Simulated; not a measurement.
**The first electron to leave Pr⁷⁺**

Pr⁷⁺ stands in [Kr] 4d10 5s2 5p4. From which sub-shell is an electron easiest to take? Each removal is a run of its own. The parent's configuration is the lowest that an earlier search found at this level.

The numbers are computed with a radial shooting solver on a logarithmic mesh, Libxc functionals (scalar-relativistic Kohn-Sham, PBE, spin-polarised, spherical densities, finite nucleus; open shells are filled with parallel spins first), except any that are marked as measured or tabulated.

5 further runs of the same task are left out: 1 that didn't finish, 4 set aside as unsound or not needed.

### 1 The atom as given

* element: praseodymium (Z = 59)
* charge: +7
* electrons: 52
* configuration: [Kr] 4d10 5s2 5p4
* nuclear rms radius: 4.8919 fm

Outer shells as boxes (Hund's rule):

Pr⁷⁺
```
[Kr] core
4d [↑↓][↑↓][↑↓][↑↓][↑↓]
5s [↑↓]
5p [↑↓][↑ ][↑ ]
```

In the logs a row gives level, spin channel, occupation and eigenvalue; Etot, Ekin, Encl (electron-nucleus), Eh (Hartree) and Exc are energies, all in hartree; err is the last residual, it the number of iterations.

### 2 The parent, Pr⁷⁺

From an earlier run at this level the parent has E = -9225.225591 hartree and these outer levels (eV):

```csv
level,occupation,energy (eV)
4p up,3,-324.09
4p down,3,-323.74
4d up,5,-217.78
4d down,5,-217.34
5s up,1,-128.55
5s down,1,-126.24
5p up,3,-106.60
5p down,1,-104.22
```

### 3 Remove 5p: [Kr] 4d10 5s2 5p3

The run's settings:

```text
Z 59
configuration [Kr] 4d10 5s2 5p3
relativity scalar-relativistic
functional pbe,pbe
spin polarised
nucleus finite rms 4.8919 fm
c 137.035999084
```

Log:

```text
1s      1   1.0000       -1541.30802438
2s      1   1.0000        -251.98617394
2p      1   3.0000        -225.97788185
3s      1   1.0000         -58.20988800
3p      1   3.0000         -49.97139523
3d      1   5.0000         -38.39771572
4s      1   1.0000         -15.30483382
4p      1   3.0000         -12.57887129
4d      1   5.0000          -8.66816117
5s      1   1.0000          -5.31954157
5p      1   3.0000          -4.49036313
1s      2   1.0000       -1541.29721123
2s      2   1.0000        -251.98072689
2p      2   3.0000        -225.96868404
3s      2   1.0000         -58.20096472
3p      2   3.0000         -49.96115113
3d      2   5.0000         -38.38786750
4s      2   1.0000         -15.28454269
4p      2   3.0000         -12.55740619
4d      2   5.0000          -8.64054554
5s      2   1.0000          -5.17749864
5p      2   0.0000          -4.34414325
Etot -9221.14053430593
Ekin 9794.160706439056
Encl -22130.788928574577
Eh 3326.744216644357
Exc -211.25652881476665
err 2.0644234539980998e-09
it 15
```

E − E(parent) = 111.16 eV.

### 4 Remove 5s: [Kr] 4d10 5s1 5p4

The run's settings:

```text
Z 59
configuration [Kr] 4d10 5s1 5p4
relativity scalar-relativistic
functional pbe,pbe
spin polarised
nucleus finite rms 4.8919 fm
c 137.035999084
```

Log:

```text
1s      1   1.0000       -1541.35372620
2s      1   1.0000        -252.03294088
2p      1   3.0000        -226.02330391
3s      1   1.0000         -58.25840187
3p      1   3.0000         -50.01964011
3d      1   5.0000         -38.44599100
4s      1   1.0000         -15.35144008
4p      1   3.0000         -12.62503328
4d      1   5.0000          -8.71338439
5s      1   1.0000          -5.34571409
5p      1   3.0000          -4.51253805
1s      2   1.0000       -1541.34189935
2s      2   1.0000        -252.02639321
2p      2   3.0000        -226.01416339
3s      2   1.0000         -58.24839401
3p      2   3.0000         -50.00864067
3d      2   5.0000         -38.43552468
4s      2   1.0000         -15.32933417
4p      2   3.0000         -12.60128238
4d      2   5.0000          -8.68249697
5s      2   0.0000          -5.20266222
5p      2   1.0000          -4.36841011
Etot -9220.306660980477
Ekin 9793.120919463221
Encl -22126.725686603957
Eh 3324.487189452833
Exc -211.18908329257437
err 2.339571559421324e-09
it 15
```

E − E(parent) = 133.85 eV.

### 5 Remove 4d: [Kr] 4d9 5s2 5p4

The run's settings:

```text
Z 59
configuration [Kr] 4d9 5s2 5p4
relativity scalar-relativistic
functional pbe,pbe
spin polarised
nucleus finite rms 4.8919 fm
c 137.035999084
```

Log:

```text
1s      1   1.0000       -1541.82364052
2s      1   1.0000        -252.54442001
2p      1   3.0000        -226.53276863
3s      1   1.0000         -58.71676909
3p      1   3.0000         -50.47889883
3d      1   5.0000         -38.91715374
4s      1   1.0000         -15.71510380
4p      1   3.0000         -12.97254262
4d      1   5.0000          -9.03610102
5s      1   1.0000          -5.43940253
5p      1   3.0000          -4.58779043
1s      2   1.0000       -1541.81581451
2s      2   1.0000        -252.52137363
2p      2   3.0000        -226.51128811
3s      2   1.0000         -58.70164796
3p      2   3.0000         -50.46162899
3d      2   5.0000         -38.89428312
4s      2   1.0000         -15.65081054
4p      2   3.0000         -12.90849206
4d      2   4.0000          -8.97075554
5s      2   1.0000          -5.33847115
5p      2   1.0000          -4.48752551
Etot -9216.752952544546
Ekin 9789.975464237063
Encl -22101.17782822736
Eh 3304.925551798816
Exc -210.47614035306412
err 2.667118098343978e-09
it 15
```

E − E(parent) = 230.55 eV.

### 6 Remove 4p: [Ar] 3d10 4s2 4p5 4d10 5s2 5p4

The run's settings:

```text
Z 59
configuration [Ar] 3d10 4s2 4p5 4d10 5s2 5p4
relativity scalar-relativistic
functional pbe,pbe
spin polarised
nucleus finite rms 4.8919 fm
c 137.035999084
```

Log:

```text
1s      1   1.0000       -1541.98849135
2s      1   1.0000        -252.59880456
2p      1   3.0000        -226.59985543
3s      1   1.0000         -58.77671115
3p      1   3.0000         -50.53985542
3d      1   5.0000         -38.96978059
4s      1   1.0000         -15.75213108
4p      1   3.0000         -13.00697381
4d      1   5.0000          -9.06523430
5s      1   1.0000          -5.44470338
5p      1   3.0000          -4.59221216
1s      2   1.0000       -1541.96367321
2s      2   1.0000        -252.58519176
2p      2   3.0000        -226.57782429
3s      2   1.0000         -58.75620307
3p      2   3.0000         -50.51632670
3d      2   5.0000         -38.94657505
4s      2   1.0000         -15.68090033
4p      2   2.0000         -12.93724324
4d      2   5.0000          -8.99762258
5s      2   1.0000          -5.34682373
5p      2   1.0000          -4.49390482
Etot -9212.818543714906
Ekin 9785.6116891338
Encl -22090.630031659886
Eh 3302.529627326704
Exc -210.32982851552413
err 2.5518091069893906e-09
it 15
```

E − E(parent) = 337.61 eV.

### 7 All runs together

```csv
case,final configuration,Δ-SCF (eV),−ε of the level emptied (eV)
remove 5p,[Kr] 4d10 5s2 5p3,111.16,104.22
remove 5s,[Kr] 4d10 5s1 5p4,133.85,126.24
remove 4d,[Kr] 4d9 5s2 5p4,230.55,217.34
remove 4p,[Ar] 3d10 4s2 4p5 4d10 5s2 5p4,337.61,323.74
```

The 5p electron leaves first, at 111.16 eV; the next cheapest, 5s, costs 133.85 eV. 5p is also the highest occupied level of the parent. NIST lists 112 eV (theoretical); its ground configuration differs from the one found lowest here for the parent and the ion. Open shells are spherical and high-spin; term and fine-structure splittings are not resolved. Spin-orbit splitting is averaged out at the scalar-relativistic level.

Timing: 5 timed runs behind this took 0.17 to 0.19 s of wall time each (median 0.17 s), on one thread (processor not recorded).
